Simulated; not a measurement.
Input file:

```yaml
crystal:
  lattice:
    - [5.7958, 0.0, 0.0]
    - [-2.8979, 5.01931, 0.0]
    - [0.0, 0.0, 19.07225]
  atoms:
    - { symbol: W, position: [0.0, 0.0, 0.0524322] }
    - { symbol: C, position: [0.33333333, 0.16666667, 0.12659492] }
    - { symbol: W, position: [0.0, 0.0, 0.20075765] }
    - { symbol: C, position: [0.33333333, 0.16666667, 0.27492037] }
    - { symbol: W, position: [0.0, 0.0, 0.34908309] }
    - { symbol: C, position: [0.33333333, 0.16666667, 0.42324582] }
    - { symbol: W, position: [0.0, 0.5, 0.0524322] }
    - { symbol: C, position: [0.33333334, 0.66666667, 0.12659492] }
    - { symbol: W, position: [0.0, 0.5, 0.20075765] }
    - { symbol: C, position: [0.33333334, 0.66666667, 0.27492037] }
    - { symbol: W, position: [0.0, 0.5, 0.34908309] }
    - { symbol: C, position: [0.33333334, 0.66666667, 0.42324582] }
    - { symbol: W, position: [0.5, 0.0, 0.0524322] }
    - { symbol: C, position: [0.83333333, 0.16666667, 0.12659492] }
    - { symbol: W, position: [0.5, 0.0, 0.20075765] }
    - { symbol: C, position: [0.83333333, 0.16666667, 0.27492037] }
    - { symbol: W, position: [0.5, 0.0, 0.34908309] }
    - { symbol: C, position: [0.83333333, 0.16666667, 0.42324582] }
    - { symbol: W, position: [0.5, 0.5, 0.0524322] }
    - { symbol: C, position: [0.83333334, 0.66666667, 0.12659492] }
    - { symbol: W, position: [0.5, 0.5, 0.20075765] }
    - { symbol: C, position: [0.83333334, 0.66666667, 0.27492037] }
    - { symbol: W, position: [0.5, 0.5, 0.34908309] }
    - { symbol: C, position: [0.83333334, 0.66666667, 0.42324582] }
    - { symbol: B, position: [0.0, 0.5, 0.48092123] }
    - { symbol: H, position: [-0.14824755, 0.26564592, 0.49028038] }
    - { symbol: H, position: [0.23434938, 0.58610745, 0.49028038] }
    - { symbol: H, position: [-0.08610183, 0.64824664, 0.49028038] }
basis:
  ecutwfc: 420.0
kpoints:
  mp_grid: { grid: [3, 3, 1] }
hamiltonian:
  xc: lda
  pseudopotentials: { kind: paw, paw: { folder: soft_1 } }
scf:
  occupations: { method: fermi_dirac, width: 0.05 }
  lower_state_search: "off"
relax:
  f_tol: 0.03
  max_steps: 60
  adjacent_minimum: "off"
  constraints: [{ sites: [0, 1, 6, 7, 12, 13, 18, 19] }]
```

Launched with:

```bash
$ dft run input.yaml --threads 4 --pin off --max-ram 10240MiB --backend cpu --events-out ev --progress --plain --runs-dir out
```

Hardware: 4 threads of Arm Neoverse V2 (shared host).

Roughly how long does this run take, and how much memory?

120 s, with a peak of 1.2 GiB, for 19 ionic steps.
